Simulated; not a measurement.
# C6H16Ge: single points with varied inputs

Aim: run C6H16Ge under a spread of inputs, and see what each costs and gives.

Method: the settings change from run to run; program: unnamed code, Gaussian basis.

### 1 The geometry

The structure was relaxed beforehand with PBE0-D4 in a triple-zeta def2 set.

SMILES `C[CH2][GeH]([CH2]C)[CH2]C`, 23 atoms, charge 0, spin multiplicity 1.

Atoms are counted from 1 here; the program's logs count them from 0.

Bond lengths: C1–C2 1.523 Å, C1–H8 1.094 Å, C1–H9 1.094 Å, C1–H10 1.094 Å, C2–Ge3 1.967 Å, C2–H11 1.094 Å, C2–H12 1.094 Å, Ge3–C4 1.965 Å, Ge3–C6 1.965 Å, Ge3–H13 1.551 Å, C4–C5 1.523 Å, C4–H14 1.094 Å, C4–H15 1.095 Å, C5–H16 1.094 Å, C5–H17 1.094 Å, C5–H18 1.093 Å, C6–C7 1.523 Å, C6–H19 1.094 Å and more. Angles: C2–C1–H8 111.6°, C2–C1–H9 111.6°, C2–C1–H10 111.8°, H8–C1–H9 107.1°, H8–C1–H10 107.2°, H9–C1–H10 107.2°, C1–C2–Ge3 113.0°, C1–C2–H11 110.7°, C1–C2–H12 110.7°, Ge3–C2–H11 108.1°, Ge3–C2–H12 108.1°, H11–C2–H12 106.1°, C2–Ge3–C4 109.9°, C2–Ge3–C6 109.9°, C2–Ge3–H13 108.7°, C4–Ge3–C6 110.3°, C4–Ge3–H13 108.9°, C6–Ge3–H13 108.9° and more.

Coordinates:

```csv
atom,x (Å),y (Å),z (Å)
C1,-1.50062,1.67875,0.16722
C2,-0.12119,1.40745,0.75243
Ge3,0.63862,-0.30930,0.16595
C4,0.83861,-0.32018,-1.78930
C5,1.68413,0.82945,-2.32000
C6,-0.52200,-1.78717,0.74213
C7,-0.76969,-1.81518,2.24417
H8,-2.21902,0.90566,0.45415
H9,-1.47609,1.70629,-0.92582
H10,-1.90423,2.63723,0.50602
H11,-0.15928,1.40605,1.84566
H12,0.57865,2.20101,0.47476
H13,2.03586,-0.48342,0.81604
H14,1.27396,-1.28231,-2.07544
H15,-0.16348,-0.29526,-2.22923
H16,1.78820,0.78839,-3.40812
H17,2.69153,0.81463,-1.89494
H18,1.24369,1.79942,-2.07321
H19,-0.06159,-2.72264,0.41040
H20,-1.46817,-1.70251,0.19809
H21,-1.26221,-0.90115,2.58729
H22,-1.40697,-2.65529,2.53502
H23,0.16618,-1.90682,2.80233
```

### 2 r2SCAN0/x2c-TZVPPall

This run has coordinates scaled by 1.05, a point charge of 1.00 e beside it.

in.yaml

```yaml
crystal:
  periodic: [false, false, false]
  atoms:
    - {symbol: C, position_ang: [-1.575646, 1.762689, 0.175581]}
    - {symbol: C, position_ang: [-0.127244, 1.477827, 0.790050]}
    - {symbol: Ge, position_ang: [0.670546, -0.324765, 0.174251]}
    - {symbol: C, position_ang: [0.880545, -0.336194, -1.878760]}
    - {symbol: C, position_ang: [1.768333, 0.870920, -2.436004]}
    - {symbol: C, position_ang: [-0.548099, -1.876532, 0.779236]}
    - {symbol: C, position_ang: [-0.808176, -1.905939, 2.356378]}
    - {symbol: H, position_ang: [-2.329969, 0.950947, 0.476861]}
    - {symbol: H, position_ang: [-1.549894, 1.791603, -0.972110]}
    - {symbol: H, position_ang: [-1.999438, 2.769096, 0.531317]}
    - {symbol: H, position_ang: [-0.167243, 1.476349, 1.937945]}
    - {symbol: H, position_ang: [0.607583, 2.311065, 0.498497]}
    - {symbol: H, position_ang: [2.137659, -0.507592, 0.856845]}
    - {symbol: H, position_ang: [1.337661, -1.346421, -2.179214]}
    - {symbol: H, position_ang: [-0.171657, -0.310027, -2.340692]}
    - {symbol: H, position_ang: [1.877610, 0.827805, -3.578527]}
    - {symbol: H, position_ang: [2.826108, 0.855361, -1.989688]}
    - {symbol: H, position_ang: [1.305874, 1.889388, -2.176871]}
    - {symbol: H, position_ang: [-0.064675, -2.858774, 0.430922]}
    - {symbol: H, position_ang: [-1.541578, -1.787633, 0.207989]}
    - {symbol: H, position_ang: [-1.325321, -0.946203, 2.716652]}
    - {symbol: H, position_ang: [-1.477321, -2.788055, 2.661774]}
    - {symbol: H, position_ang: [0.174488, -2.002157, 2.942447]}
basis:
  gaussian: {orbitals: x2c-TZVPPall, point_charges: [{charge: 1.00, position_ang: [7.512, 0.493, 0.791]}]}
hamiltonian: {xc: {name: r2SCAN0}}
```

Started as:

```console
$ dft run in.yaml --threads 4 --pin off --events-out ev --progress --plain --max-ram 46080MiB --backend cuda --devices 0, --max-vram 37GiB
```

What it wrote:

```text
Functional definition: r2SCAN0
  name "r2SCAN0"
  cite "Bursch, Neugebauer, Ehlert & Grimme, J. Chem. Phys. 156, 134105 (2022) doi:10.1063/5.0086040"
  cite "Furness, Kaplan, Ning, Perdew & Sun, J. Phys. Chem. Lett. 11, 8208 (2020) doi:10.1021/acs.jpclett.0c02405"
  cite "Furness, Kaplan, Ning, Perdew & Sun, J. Phys. Chem. Lett. 11, 9248 (2020) doi:10.1021/acs.jpclett.0c03077"
  parent r2scan
  parameter a = 0.25
  parameter k0 = 0.174
  parameter k1 = 0.065
  parameter a1 = 4.9479
  exchange = (1 - a)*r2scan_x(k0 = k0, k1 = k1, a1 = a1) + a*exact_x
  correlation = r2scan_c
2446 factors; their error is unknown
mean field evaluation 1: about -63577.6821 eV, gradient 8.0e1 eV
mean field evaluation 2: about -63571.2773 eV, gradient 9.3e1 eV
mean field evaluation 4: about -63592.7948 eV, gradient 3.2e0 eV
mean field evaluation 8: about -63592.8189 eV, gradient 6.6e-2 eV
mean field evaluation 16: about -63592.9195 eV, gradient 7.6e-5 eV
mean field -63592.91953623 eV, -2336.9966881273 hartree, gradient 2.4e-5 eV, S^2 0.000000; 0 other end points of the search recorded, 0 dependent functions left out
reference -63592.91955026 eV, -2336.9966886432 hartree; 42, 42 occupied and 416, 416 virtual orbitals, 2446 factors
Total energy: -63592.91955026 eV, -2336.9966886432 hartree
Relativity: scalar
```

Wall time 2.5 s (1 × H100 (card shared with other runs) with 4 threads of AMD EPYC 7R13, shared host); peak host memory 0.99 GiB.

### 3 LC-wPBE/aug-cc-pVTZ

in.yaml

```yaml
crystal:
  periodic: [false, false, false]
  atoms:
    - {symbol: C, position_ang: [-1.500615, 1.678751, 0.167220]}
    - {symbol: C, position_ang: [-0.121185, 1.407454, 0.752428]}
    - {symbol: Ge, position_ang: [0.638616, -0.309300, 0.165954]}
    - {symbol: C, position_ang: [0.838615, -0.320185, -1.789295]}
    - {symbol: C, position_ang: [1.684127, 0.829448, -2.320004]}
    - {symbol: C, position_ang: [-0.521999, -1.787173, 0.742130]}
    - {symbol: C, position_ang: [-0.769691, -1.815180, 2.244170]}
    - {symbol: H, position_ang: [-2.219018, 0.905664, 0.454153]}
    - {symbol: H, position_ang: [-1.476089, 1.706288, -0.925819]}
    - {symbol: H, position_ang: [-1.904226, 2.637234, 0.506016]}
    - {symbol: H, position_ang: [-0.159279, 1.406047, 1.845662]}
    - {symbol: H, position_ang: [0.578651, 2.201015, 0.474759]}
    - {symbol: H, position_ang: [2.035865, -0.483421, 0.816043]}
    - {symbol: H, position_ang: [1.273963, -1.282306, -2.075442]}
    - {symbol: H, position_ang: [-0.163483, -0.295264, -2.229231]}
    - {symbol: H, position_ang: [1.788200, 0.788386, -3.408121]}
    - {symbol: H, position_ang: [2.691531, 0.814629, -1.894941]}
    - {symbol: H, position_ang: [1.243689, 1.799417, -2.073211]}
    - {symbol: H, position_ang: [-0.061595, -2.722642, 0.410402]}
    - {symbol: H, position_ang: [-1.468169, -1.702508, 0.198085]}
    - {symbol: H, position_ang: [-1.262210, -0.901146, 2.587287]}
    - {symbol: H, position_ang: [-1.406972, -2.655291, 2.535023]}
    - {symbol: H, position_ang: [0.166179, -1.906816, 2.802331]}
basis:
  gaussian: {orbitals: aug-cc-pVTZ}
hamiltonian: {xc: {name: LC-wPBE}}
```

The command is unchanged.

What it wrote, shortened:

```text
Functional definition: LC-wPBE
  name "LC-wPBE"
  cite "Vydrov & Scuseria, J. Chem. Phys. 125, 234109 (2006) doi:10.1063/1.2409292"
  cite "Heyd & Scuseria, J. Chem. Phys. 120, 7274 (2004) doi:10.1063/1.1668634"
  cite "Ernzerhof & Perdew, J. Chem. Phys. 109, 3313 (1998) doi:10.1063/1.476928"
  cite "Perdew, Burke & Ernzerhof, Phys. Rev. Lett. 77, 3865 (1996) doi:10.1103/PhysRevLett.77.3865"
  parent pbe
[...]
2641 factors; their error is unknown
1551 factors; integrals over basis functions are off by at most 1.5e-5 eV
[...]
mean field -62994.32674818 eV, -2314.9988089072 hartree, gradient 3.5e-5 eV, S^2 0.000000; 0 other end points of the search recorded, 0 dependent functions left out
reference -62994.32674819 eV, -2314.9988089077 hartree; 42, 42 occupied and 661, 661 virtual orbitals, 2641 factors
Total energy: -62994.32674819 eV, -2314.9988089077 hartree
```

It took 3.5 s on 1 × H100 (card shared with other runs) with 4 threads of AMD EPYC 7R13, shared host; peak host memory 1.3 GiB.

### 4 LC-wPBE/def2-TZVPP

Options: charge -1, multiplicity 2, atoms shaken by 0.08 Å, the search for lower states set to full.

in.yaml

```yaml
crystal:
  periodic: [false, false, false]
  atoms:
    - {symbol: C, position_ang: [-1.499954, 1.692538, 0.232857]}
    - {symbol: C, position_ang: [-0.080865, 1.309239, 0.681142]}
    - {symbol: Ge, position_ang: [0.647750, -0.327667, 0.135852]}
    - {symbol: C, position_ang: [0.764723, -0.444784, -1.880270]}
    - {symbol: C, position_ang: [1.732479, 0.702291, -2.515206]}
    - {symbol: C, position_ang: [-0.345868, -1.879342, 0.724059]}
    - {symbol: C, position_ang: [-0.613192, -1.731098, 2.128920]}
    - {symbol: H, position_ang: [-2.230027, 0.827837, 0.399724]}
    - {symbol: H, position_ang: [-1.333991, 1.715947, -0.936028]}
    - {symbol: H, position_ang: [-1.789011, 2.672141, 0.428272]}
    - {symbol: H, position_ang: [-0.234374, 1.426535, 1.851180]}
    - {symbol: H, position_ang: [0.501661, 2.158198, 0.533976]}
    - {symbol: H, position_ang: [2.023492, -0.532219, 0.846301]}
    - {symbol: H, position_ang: [1.290673, -1.302633, -1.918690]}
    - {symbol: H, position_ang: [-0.209807, -0.326068, -2.128947]}
    - {symbol: H, position_ang: [1.834088, 0.827786, -3.579773]}
    - {symbol: H, position_ang: [2.627731, 0.800135, -1.892106]}
    - {symbol: H, position_ang: [1.264486, 1.721268, -1.994814]}
    - {symbol: H, position_ang: [-0.038916, -2.884939, 0.418756]}
    - {symbol: H, position_ang: [-1.390435, -1.691647, 0.246569]}
    - {symbol: H, position_ang: [-1.275109, -0.939020, 2.524243]}
    - {symbol: H, position_ang: [-1.324928, -2.682386, 2.679569]}
    - {symbol: H, position_ang: [0.125682, -1.754896, 2.883190]}
basis:
  gaussian: {orbitals: def2-TZVPP}
total_charge: -1
magnetization: {spin_polarized: true, initial_magnetization: 1}
hamiltonian: {xc: {name: LC-wPBE}}
scf: {lower_state_search: full}
output: {forces: true}
```

Same command.

What it wrote, shortened:

```text
Functional definition: LC-wPBE
  name "LC-wPBE"
  cite "Vydrov & Scuseria, J. Chem. Phys. 125, 234109 (2006) doi:10.1063/1.2409292"
  cite "Heyd & Scuseria, J. Chem. Phys. 120, 7274 (2004) doi:10.1063/1.1668634"
  cite "Ernzerhof & Perdew, J. Chem. Phys. 109, 3313 (1998) doi:10.1063/1.476928"
  cite "Perdew, Burke & Ernzerhof, Phys. Rev. Lett. 77, 3865 (1996) doi:10.1103/PhysRevLett.77.3865"
  parent pbe
[...]
2382 factors; their error is unknown
774 factors; integrals over basis functions are off by at most 2.0e-5 eV
[...]
mean field -62987.62065471 eV, -2314.7523645179 hartree, gradient 5.9e-6 eV, S^2 0.751748; 10 other end points of the search recorded, 0 dependent functions left out
[...]
reference -62987.62065472 eV, -2314.7523645184 hartree; 43, 42 occupied and 415, 416 virtual orbitals, 2382 factors
Total energy: -62987.62065472 eV, -2314.7523645184 hartree
[...]
Atom 13 at     1.290673    -1.302633    -1.918690 Å, force     0.902967    -3.615363    -1.049656 eV/Å
Atom 14 at    -0.209807    -0.326068    -2.128947 Å, force    -2.904960    -0.381425    -1.420869 eV/Å
Atom 15 at     1.834088     0.827786    -3.579773 Å, force     0.106920    -0.227646    -0.248088 eV/Å
Atom 16 at     2.627731     0.800135    -1.892106 Å, force     0.565180    -0.805116    -0.862983 eV/Å
Atom 17 at     1.264486     1.721268    -1.994814 Å, force     0.582225    -2.021682    -2.066291 eV/Å
Atom 18 at    -0.038916    -2.884939     0.418756 Å, force     0.392315     0.310405     0.057570 eV/Å
Atom 19 at    -1.390435    -1.691647     0.246569 Å, force     1.306522    -0.377398     0.210401 eV/Å
Atom 20 at    -1.275109    -0.939020     2.524243 Å, force     0.139613     0.418302    -1.143626 eV/Å
Atom 21 at    -1.324928    -2.682386     2.679569 Å, force     1.726743     2.039494    -1.975604 eV/Å
Atom 22 at     0.125682    -1.754896     2.883190 Å, force     1.799704     0.115532     0.290062 eV/Å
Dipole moment:     1.053555    -0.168687    -0.298963 e Å
```

Run time: 18 s. Hardware: 1 × H100 (card shared with other runs) with 4 threads of AMD EPYC 7R13, shared host; peak host memory 1.2 GiB.

Largest force 7.111 eV/Å, ⟨S²⟩ 0.752.

### 5 B3LYP5/cc-pVTZ

Options: a grid of angular degree 11.

in.yaml

```yaml
crystal:
  periodic: [false, false, false]
  atoms:
    - {symbol: C, position_ang: [-1.500615, 1.678751, 0.167220]}
    - {symbol: C, position_ang: [-0.121185, 1.407454, 0.752428]}
    - {symbol: Ge, position_ang: [0.638616, -0.309300, 0.165954]}
    - {symbol: C, position_ang: [0.838615, -0.320185, -1.789295]}
    - {symbol: C, position_ang: [1.684127, 0.829448, -2.320004]}
    - {symbol: C, position_ang: [-0.521999, -1.787173, 0.742130]}
    - {symbol: C, position_ang: [-0.769691, -1.815180, 2.244170]}
    - {symbol: H, position_ang: [-2.219018, 0.905664, 0.454153]}
    - {symbol: H, position_ang: [-1.476089, 1.706288, -0.925819]}
    - {symbol: H, position_ang: [-1.904226, 2.637234, 0.506016]}
    - {symbol: H, position_ang: [-0.159279, 1.406047, 1.845662]}
    - {symbol: H, position_ang: [0.578651, 2.201015, 0.474759]}
    - {symbol: H, position_ang: [2.035865, -0.483421, 0.816043]}
    - {symbol: H, position_ang: [1.273963, -1.282306, -2.075442]}
    - {symbol: H, position_ang: [-0.163483, -0.295264, -2.229231]}
    - {symbol: H, position_ang: [1.788200, 0.788386, -3.408121]}
    - {symbol: H, position_ang: [2.691531, 0.814629, -1.894941]}
    - {symbol: H, position_ang: [1.243689, 1.799417, -2.073211]}
    - {symbol: H, position_ang: [-0.061595, -2.722642, 0.410402]}
    - {symbol: H, position_ang: [-1.468169, -1.702508, 0.198085]}
    - {symbol: H, position_ang: [-1.262210, -0.901146, 2.587287]}
    - {symbol: H, position_ang: [-1.406972, -2.655291, 2.535023]}
    - {symbol: H, position_ang: [0.166179, -1.906816, 2.802331]}
basis:
  gaussian: {orbitals: cc-pVTZ, final_grid: {core_spheres: 5, valence_spheres: 4, degree: 11}}
hamiltonian: {xc: {name: B3LYP5}}
```

The command is unchanged.

What it wrote, shortened:

```text
Functional definition: B3LYP5
  name "B3LYP5"
  cite "Stephens, Devlin, Chabalowski & Frisch, J. Phys. Chem. 98, 11623 (1994) doi:10.1021/j100096a001"
  cite "Becke, Phys. Rev. A 38, 3098 (1988) doi:10.1103/PhysRevA.38.3098"
  cite "Lee, Yang & Parr, Phys. Rev. B 37, 785 (1988) doi:10.1103/PhysRevB.37.785"
  cite "Vosko, Wilk & Nusair, Can. J. Phys. 58, 1200 (1980) doi:10.1139/p80-159"
[...]
2358 factors; their error is unknown
[...]
mean field -62998.63541787 eV, -2315.1571495979 hartree, gradient 2.7e-5 eV, S^2 0.000000; 0 other end points of the search recorded, 0 dependent functions left out
reference -62998.63560607 eV, -2315.1571565142 hartree; 42, 42 occupied and 405, 405 virtual orbitals, 2358 factors
Total energy: -62998.63560607 eV, -2315.1571565142 hartree
```

Run time: 2.2 s. Hardware: 1 × H100 (card shared with other runs) with 4 threads of AMD EPYC 7R13, shared host; peak host memory 0.94 GiB.

(Continued in part 2 of 2.)
